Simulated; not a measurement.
# CH5InO2: single points with varied inputs, part 2 of 2

Gaussian basis; the settings change from run to run. Earlier steps stand in the parts before.

## (7) revPBE0/def2-TZVPD

Set apart from the defaults: D3(BJ) dispersion.

Contents of in.yaml:

```yaml
crystal:
  periodic: [false, false, false]
  atoms:
    - {symbol: O, position_ang: [0.932213, 1.390926, -0.422271]}
    - {symbol: C, position_ang: [0.052817, 1.139391, 0.641814]}
    - {symbol: In, position_ang: [-0.496954, -0.948973, 0.578436]}
    - {symbol: O, position_ang: [0.114427, -1.116949, -1.338526]}
    - {symbol: H, position_ang: [0.796306, 0.721106, -1.108901]}
    - {symbol: H, position_ang: [0.542105, 1.395570, 1.584556]}
    - {symbol: H, position_ang: [-0.863273, 1.742037, 0.572830]}
    - {symbol: H, position_ang: [-1.147453, -2.361577, 1.278095]}
    - {symbol: H, position_ang: [0.069811, -1.961530, -1.786033]}
basis:
  gaussian: {orbitals: def2-TZVPD}
hamiltonian: {xc: {name: revPBE0}, dispersion: d3bj}
output: {forces: true}
```

Launch:

```bash
$ dft run in.yaml --threads 4 --pin off --events-out ev --progress --plain --max-ram 10444MiB
```

Standard output:

```text
Functional definition: revPBE0
  name "revPBE0"
  cite "Zhang & Yang, Phys. Rev. Lett. 80, 890 (1998) doi:10.1103/PhysRevLett.80.890"
  cite "Adamo & Barone, J. Chem. Phys. 110, 6158 (1999) doi:10.1063/1.478522"
  cite "Perdew, Burke & Ernzerhof, Phys. Rev. Lett. 77, 3865 (1996) doi:10.1103/PhysRevLett.77.3865"
  parameter a = 0.25
  parameter kappa = 1.245
  parameter beta = 0.06672455060314922
  exchange = (1 - a)*pbe_x(kappa = kappa, mu = beta*pi^2/3) + a*exact_x
  correlation = pbe_c(beta = beta)
1310 factors; their error is unknown
mean field evaluation 1: about -10375.1598 eV, gradient 7.9e1 eV
mean field evaluation 2: about -10303.5207 eV, gradient 1.9e2 eV
mean field evaluation 4: about -10386.2631 eV, gradient 1.5e1 eV
mean field evaluation 8: about -10386.7379 eV, gradient 9.8e-2 eV
mean field evaluation 16: about -10386.7783 eV, gradient 3.4e-5 eV
mean field -10386.77826636 eV, -381.7070608774 hartree, gradient 3.4e-5 eV, S^2 0.000000; 0 other end points of the search recorded, 0 dependent functions left out
the calculation of the forces begins
reference -10386.77832752 eV, -381.7070631253 hartree; 24, 24 occupied and 194, 194 virtual orbitals, 1310 factors
Total energy: -10387.10434309 eV, -381.7190439762 hartree
Atom 0 at     0.932213     1.390926    -0.422271 Å, force     0.098213     0.052179    -0.155522 eV/Å
Atom 1 at     0.052817     1.139391     0.641814 Å, force    -0.087839     0.004988     0.140997 eV/Å
Atom 2 at    -0.496954    -0.948973     0.578436 Å, force    -0.061765    -0.048781     0.119140 eV/Å
Atom 3 at     0.114427    -1.116949    -1.338526 Å, force     0.033411    -0.048965    -0.146558 eV/Å
Atom 4 at     0.796306     0.721106    -1.108901 Å, force     0.029907     0.053973     0.024116 eV/Å
Atom 5 at     0.542105     1.395570     1.584556 Å, force     0.010779     0.013741     0.011353 eV/Å
Atom 6 at    -0.863273     1.742037     0.572830 Å, force    -0.003837     0.022212    -0.004090 eV/Å
Atom 7 at    -1.147453    -2.361577     1.278095 Å, force    -0.015899    -0.029379     0.022766 eV/Å
Atom 8 at     0.069811    -1.961530    -1.786033 Å, force    -0.002970    -0.019968    -0.012203 eV/Å
Dipole moment:    -0.364917    -0.402150     0.388507 e Å
```

Run time: 3.7 s. Hardware: 4 threads of Arm Neoverse V1, shared host; peak memory 0.57 GiB.

Largest force 0.191 eV/Å, dipole 3.21 D.

## (8) LC-wPBE/def2-mTZVP

Set apart from the defaults: a grid of angular degree 23.

Changes to in.yaml since step 7:

```diff
@@ -13,4 +13,3 @@
 basis:
-  gaussian: {orbitals: def2-TZVPD}
-hamiltonian: {xc: {name: revPBE0}, dispersion: d3bj}
-output: {forces: true}
+  gaussian: {orbitals: def2-mTZVP, final_grid: {core_spheres: 8, valence_spheres: 7, degree: 23}}
+hamiltonian: {xc: {name: LC-wPBE}}
```

Same command.

Standard output:

```text
Functional definition: LC-wPBE
  name "LC-wPBE"
  cite "Vydrov & Scuseria, J. Chem. Phys. 125, 234109 (2006) doi:10.1063/1.2409292"
  cite "Heyd & Scuseria, J. Chem. Phys. 120, 7274 (2004) doi:10.1063/1.1668634"
  cite "Ernzerhof & Perdew, J. Chem. Phys. 109, 3313 (1998) doi:10.1063/1.476928"
  cite "Perdew, Burke & Ernzerhof, Phys. Rev. Lett. 77, 3865 (1996) doi:10.1103/PhysRevLett.77.3865"
  parent pbe
  parameter omega = 0.4/bohr
  exchange = pbe_x_sr(omega) + exact_x_lr(omega)
  correlation = pbe_c
1072 factors; their error is unknown
428 factors; integrals over basis functions are off by at most 1.8e-5 eV
mean field evaluation 1: about -10376.6827 eV, gradient 7.1e1 eV
mean field evaluation 2: about -10371.1588 eV, gradient 9.2e1 eV
mean field evaluation 4: about -10385.5656 eV, gradient 4.6e0 eV
mean field evaluation 8: about -10385.5683 eV, gradient 3.1e-1 eV
mean field evaluation 16: about -10385.5685 eV, gradient 5.9e-5 eV
mean field -10385.56851625 eV, -381.6626033811 hartree, gradient 5.9e-5 eV, S^2 0.000000; 0 other end points of the search recorded, 0 dependent functions left out
reference -10385.56851626 eV, -381.6626033814 hartree; 24, 24 occupied and 94, 94 virtual orbitals, 1072 factors
Total energy: -10385.56851626 eV, -381.6626033814 hartree
```

It took 0.85 s on 4 threads of Arm Neoverse V1, shared host.

## (9) PBE-QIDH/ANO-RCC-VTZP

Options: multiplicity 3.

Changes to in.yaml since step 8:

```diff
@@ -13,3 +13,4 @@
 basis:
-  gaussian: {orbitals: def2-mTZVP, final_grid: {core_spheres: 8, valence_spheres: 7, degree: 23}}
-hamiltonian: {xc: {name: LC-wPBE}}
+  gaussian: {orbitals: ANO-RCC-VTZP}
+magnetization: {spin_polarized: true, initial_magnetization: 2}
+hamiltonian: {xc: {name: PBE-QIDH}}
```

The command is unchanged.

Standard output:

```text
Functional definition: PBE-QIDH
  name "PBE-QIDH"
  cite "Brémond, Sancho-García, Pérez-Jiménez & Adamo, J. Chem. Phys. 141, 031101 (2014) doi:10.1063/1.4890314"
  cite "Perdew, Burke & Ernzerhof, Phys. Rev. Lett. 77, 3865 (1996) doi:10.1103/PhysRevLett.77.3865"
  parameter a = 3^(-1/3)
  parameter c = 1/3
  exchange = (1 - a)*pbe_x + a*exact_x
  correlation = (1 - c)*pbe_c + c*(mp2_os + mp2_ss)
1495 factors; integrals over basis functions are off by at most 1.1e-3 eV
mean field evaluation 1: about -165191.0189 eV, gradient 4.2e1 eV
mean field evaluation 2: about -165191.0774 eV, gradient 4.2e1 eV
mean field evaluation 4: about -165197.9642 eV, gradient 6.5e0 eV
mean field evaluation 8: about -165198.5979 eV, gradient 8.0e-1 eV
mean field evaluation 16: about -165198.7724 eV, gradient 4.9e-1 eV
mean field evaluation 32: about -165198.8588 eV, gradient 4.6e-1 eV
mean field evaluation 64: about -165198.2069 eV, gradient 2.3e-1 eV
mean field -165198.96078678 eV, -6070.9498330369 hartree, gradient 3.2e-6 eV, S^2 2.016276; 4 other end points of the search recorded, 0 dependent functions left out
21 core orbitals not correlated: weight in the atoms' cores, before any rotation towards them, 1.000 or more for the frozen orbitals, at most 0.000 for the correlated occupied ones
reference -165198.96081102 eV, -6070.9498339276 hartree; 18, 16 occupied and 189, 191 virtual orbitals, 1495 factors
second order -35.03601428 eV of doubles, -0.00000000 eV of singles
Total energy: -165210.63948245 eV, -6071.3790171865 hartree
Relativity: scalar
```

Wall time 63 s (4 threads of Arm Neoverse V1, shared host); peak memory 1.3 GiB.

⟨S²⟩ 2.016.

## (10) HSE06/def2-SVPD

Set apart from the defaults: multiplicity 3, atoms shaken by 0.03 Å, D4 dispersion.

Contents of in.yaml:

```yaml
crystal:
  periodic: [false, false, false]
  atoms:
    - {symbol: O, position_ang: [0.953638, 1.339614, -0.454999]}
    - {symbol: C, position_ang: [0.034136, 1.102503, 0.626705]}
    - {symbol: In, position_ang: [-0.568911, -0.934251, 0.538340]}
    - {symbol: O, position_ang: [0.154872, -1.176689, -1.325116]}
    - {symbol: H, position_ang: [0.759756, 0.700248, -1.127892]}
    - {symbol: H, position_ang: [0.534542, 1.427798, 1.571654]}
    - {symbol: H, position_ang: [-0.894133, 1.776252, 0.556898]}
    - {symbol: H, position_ang: [-1.134716, -2.296678, 1.266302]}
    - {symbol: H, position_ang: [0.106884, -1.931951, -1.811632]}
basis:
  gaussian: {orbitals: def2-SVPD}
magnetization: {spin_polarized: true, initial_magnetization: 2}
hamiltonian: {xc: {name: HSE06}, dispersion: d4}
output: {forces: true}
```

Same command.

Standard output:

```text
Functional definition: HSE06
  name "HSE06"
  cite "Heyd, Scuseria & Ernzerhof, J. Chem. Phys. 118, 8207 (2003) doi:10.1063/1.1564060"
  cite "Krukau, Vydrov, Izmaylov & Scuseria, J. Chem. Phys. 125, 224106 (2006) doi:10.1063/1.2404663"
  cite "Heyd & Scuseria, J. Chem. Phys. 120, 7274 (2004) doi:10.1063/1.1668634"
  cite "Ernzerhof & Perdew, J. Chem. Phys. 109, 3313 (1998) doi:10.1063/1.476928"
  cite "Perdew, Burke & Ernzerhof, Phys. Rev. Lett. 77, 3865 (1996) doi:10.1103/PhysRevLett.77.3865"
  parent pbe
  parameter a = 0.25
  parameter omega = 0.11/bohr
  # The whole range is PBE's own exchange, as in plane waves. The composition of these papers is wPBEh.
  exchange = pbe_x - a*pbe_x_sr(omega) + a*exact_x_sr(omega)
  correlation = pbe_c
1466 factors; integrals over basis functions are off by at most 1.1e-3 eV
165 factors; integrals over basis functions are off by at most 6.5e-7 eV
mean field evaluation 1: about -10360.9307 eV, gradient 5.0e1 eV
mean field evaluation 2: about -10245.6371 eV, gradient 1.3e2 eV
mean field evaluation 4: about -10369.9960 eV, gradient 1.6e1 eV
mean field evaluation 8: about -10371.6063 eV, gradient 8.2e-1 eV
mean field evaluation 16: about -10371.6963 eV, gradient 2.1e-2 eV
mean field evaluation 32: about -10371.6963 eV, gradient 2.5e-5 eV
mean field evaluation 64: about -10371.6102 eV, gradient 1.9e0 eV
mean field -10371.69632279 eV, -381.1528096741 hartree, gradient 2.5e-5 eV, S^2 2.005136; 10 other end points of the search recorded, 0 dependent functions left out
the calculation of the forces begins
reference -10371.69637896 eV, -381.1528117386 hartree; 25, 23 occupied and 113, 115 virtual orbitals, 1466 factors
Total energy: -10371.81706207 eV, -381.1572467608 hartree
Atom 0 at     0.953638     1.339614    -0.454999 Å, force    -1.346877    -0.287902     3.860017 eV/Å
Atom 1 at     0.034136     1.102503     0.626705 Å, force     2.585780     4.812952    -0.941829 eV/Å
Atom 2 at    -0.568911    -0.934251     0.538340 Å, force    -2.064842    -1.801963    -0.124483 eV/Å
Atom 3 at     0.154872    -1.176689    -1.325116 Å, force     1.272123     4.203274     1.090352 eV/Å
Atom 4 at     0.759756     0.700248    -1.127892 Å, force    -0.610440    -1.156432    -1.968668 eV/Å
Atom 5 at     0.534542     1.427798     1.571654 Å, force    -0.033751    -0.432222    -0.404771 eV/Å
Atom 6 at    -0.894133     1.776252     0.556898 Å, force     0.412366    -1.517274    -0.518948 eV/Å
Atom 7 at    -1.134716    -2.296678     1.266302 Å, force     0.202159    -0.540766     0.984858 eV/Å
Atom 8 at     0.106884    -1.931951    -1.811632 Å, force    -0.416518    -3.279668    -1.976528 eV/Å
Dipole moment:     0.165154     0.437442     0.170818 e Å
```

It took 11 s on 4 threads of Arm Neoverse V1, shared host; peak memory 0.64 GiB.

Largest force 5.544 eV/Å, dipole 2.39 D, ⟨S²⟩ 2.005.

## (11) All runs side by side

| level | charge | multiplicity | geometry | functions | energy (eV) | time |
| --- | --- | --- | --- | --- | --- | --- |
| PBE0-DH/def2-TZVPP | 0 | 1 | relaxed | 213 | -10380.634 | 4.3 s |
| B3LYP/def2-SVPD | 1 | 2 | relaxed | 138 | -10375.236 | 9 s |
| r2SCAN/def2-SVP | 0 | 1 | relaxed, point charge | 93 | -10378.894 | 2.4 s |
| B3LYP5/ANO-RCC-VTZP | 0 | 1 | relaxed, point charge | 228 | -165240.470 | 15 s |
| PBE0-DH/x2c-TZVPPall | 1 | 2 | relaxed | 223 | -165219.837 | 45 s |
| revPBE0/def2-TZVPD | 0 | 1 | relaxed | 218 | -10387.104 | 3.7 s |
| LC-wPBE/def2-mTZVP | 0 | 1 | relaxed | 118 | -10385.569 | 0.85 s |
| PBE-QIDH/ANO-RCC-VTZP | 0 | 3 | relaxed | 228 | -165210.639 | 63 s |
| HSE06/def2-SVPD | 0 | 3 | shaken | 138 | -10371.817 | 11 s |

## (12) What came out

The summary covers parts 1 to 2.

```
                                         quantity                        value
                                             runs                            9
                                         quickest   LC-wPBE/def2-mTZVP, 0.85 s
                                          slowest  PBE-QIDH/ANO-RCC-VTZP, 63 s
spread of total energies, same state and geometry                       6.5 eV
```

**Reading.** PBE-QIDH/ANO-RCC-VTZP took 74 times as long as LC-wPBE/def2-mTZVP. The jobs differ in tasks and options as well as level. At the PBE0-D4/def2-TZVP geometry and in the same state, the sound runs without point charges leave forces up to 0.19 eV/Å (revPBE0/def2-TZVPD).
